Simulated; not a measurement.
# CsCaBr3 (Pm-3m): frozen displacement of one atom, by script

A script is to give a frozen displacement of one atom; the system is CsCaBr3 (Pm-3m).

Computed with an electronic-structure code through its Python package. Level of theory: DFT PBE, plane waves, PAW.

### Step 1. The system

Symmetry: Pm-3m, No. 221, cubic system. Conventional cell: a = 5.709 Å, b = 5.709 Å, c = 5.709 Å, α = 90.00°, β = 90.00°, γ = 90.00°. Cs (site symmetry m-3m) has 12 Br at 4.04 Å as nearest neighbours. Around Ca (site symmetry m-3m) lie 6 Br at 2.85 Å. Br (site symmetry 4/mmm) is surrounded by 2 Ca at 2.85 Å and 4 Cs at 4.04 Å.

The script holds or builds the structure itself.

### Step 2. The code

File push.py:

```python
from dataclasses import dataclass

import dft as az
import numpy as np


@dataclass(frozen=True)
class Settings:
    xc: str = 'PBE'
    cutoff_ev: int = 510
    mesh: tuple[int, ...] = (4, 4, 4)
    occupations: str = 'fixed'


cfg = Settings()


def main() -> None:
    lattice = az.Lattice.of(
        [5.7087, 0.0, 0.0],
        [0.0, 5.7087, 0.0],
        [0.0, 0.0, 5.7087],
    )
    sites = [
        ('Cs', [0.0, 0.0, 0.0]),
        ('Ca', [0.5, 0.5, 0.5]),
        ('Br', [0.5, 0.0, 0.5]),
        ('Br', [0.0, 0.5, 0.5]),
        ('Br', [0.5, 0.5, 0.0]),
    ]
    xtal = az.Crystal(lattice=lattice)
    for symbol, position in sites:
        xtal = xtal.atom(symbol, position)

    inverse = np.linalg.inv(np.array(xtal.lattice.vectors))
    home = np.array(xtal.sites[0].position)
    values = np.linspace(-0.02, 0.02, 5)
    energies, pulls = [], []
    for shift in values:
        moved = xtal.move(0, to=home + shift * inverse[0])
        calc = (
            moved.calculation()
            .functional(cfg.xc)
            .pseudopotentials('paw')
            .basis(cfg.cutoff_ev)
            .kpoints(mesh=cfg.mesh)
            .occupations(cfg.occupations)
            .forces()
        )
        r = calc.run().report
        energies.append(r['free_energy_ev'])
        pulls.append(r['forces_ev_ang'][0][0])

    print('shift (A)   dE (eV)   force along x (eV/A)')
    for shift, e, f in zip(values, energies, pulls):
        print(f'{shift:8.3f} {e - energies[2]:10.5f} {f:12.4f}')
    print(f'stiffness from energies {2 * np.polyfit(values, energies, 2)[0]:.3f}, from forces {-np.polyfit(values, pulls, 1)[0]:.3f} eV/A^2')


if __name__ == '__main__':
    main()
```

### Step 3. The input behind the calls

The engine receives this input (first run):

```yaml
crystal:
  lattice:
    - [5.7087, 0.0, 0.0]
    - [0.0, 5.7087, 0.0]
    - [0.0, 0.0, 5.7087]
  atoms:
    - { symbol: Cs, position: [-0.003503424597544099, 0.0, 0.0] }
    - { symbol: Ca, position: [0.5, 0.5, 0.5] }
    - { symbol: Br, position: [0.5, 0.0, 0.5] }
    - { symbol: Br, position: [0.0, 0.5, 0.5] }
    - { symbol: Br, position: [0.5, 0.5, 0.0] }
basis:
  ecutwfc: 510.0
kpoints:
  mp_grid:
    grid: [4, 4, 4]
hamiltonian:
  xc: pbe
  pseudopotentials:
    kind: paw
scf:
  occupations:
    method: fixed
output:
  forces: true
```

### Step 4. The run

Launch:

```console
> python push.py
```

Output:

```text
shift (A)   dE (eV)   force along x (eV/A)
  -0.020    0.00008       0.0075
  -0.010    0.00002       0.0038
   0.000    0.00000      -0.0000
   0.010    0.00002      -0.0038
   0.020    0.00008      -0.0075
stiffness from energies 0.377, from forces 0.377 eV/A^2
```

It took 34 s on 1 thread of Arm Neoverse V2, shared host; peak memory 0.51 GiB.

### Step 5. Inputs of later runs

The engine's inputs for some of the other runs:

Run 2, against run 1:

```diff
@@ -7 +7 @@
-    - { symbol: Cs, position: [-0.003503424597544099, 0.0, 0.0] }
+    - { symbol: Cs, position: [-0.0017517122987720495, 0.0, 0.0] }
```

Run 3, against run 1:

```diff
@@ -7 +7 @@
-    - { symbol: Cs, position: [-0.003503424597544099, 0.0, 0.0] }
+    - { symbol: Cs, position: [0.0, 0.0, 0.0] }
```

Run 4, against run 1:

```diff
@@ -7 +7 @@
-    - { symbol: Cs, position: [-0.003503424597544099, 0.0, 0.0] }
+    - { symbol: Cs, position: [0.0017517122987720493, 0.0, 0.0] }
```

Lines on the test bed's own set-up are left out of the output.

### Step 6. Run by run

One row for each of the 5 runs:

```
run  shift of atom 1 from run 1 (Å)  energy from run 3 (meV/atom)  gap on the mesh (eV)  SCF cycles  CPU time (s)
  1                           0.000                          0.02                  4.48           6           7.7
  2                           0.010                          0.00                  4.48           6           7.5
  3                           0.020                          0.00                  4.48           6           3.1
  4                           0.030                          0.00                  4.48           6           7.5
  5                           0.040                          0.02                  4.48           6           7.5
```

### Step 7. Summary of results

| quantity | value |
| --- | --- |
| runs compared | 5 |
| range of energy | 0.02 meV/atom |
| lowest point, shift of atom 1 from run 1 (Å) | 0.020 |

In words: The lowest point, at 0.020, lies inside the range. The ends stand 0.0151 and 0.0151 meV/atom above it. The structure comes from a database of computed cells and needn't be a stable or known phase. All periodic images of the atom move with it, so the curvature is one diagonal element of the zone-centre force constants and no normal mode; a positive value doesn't exclude soft modes in which several atoms move.
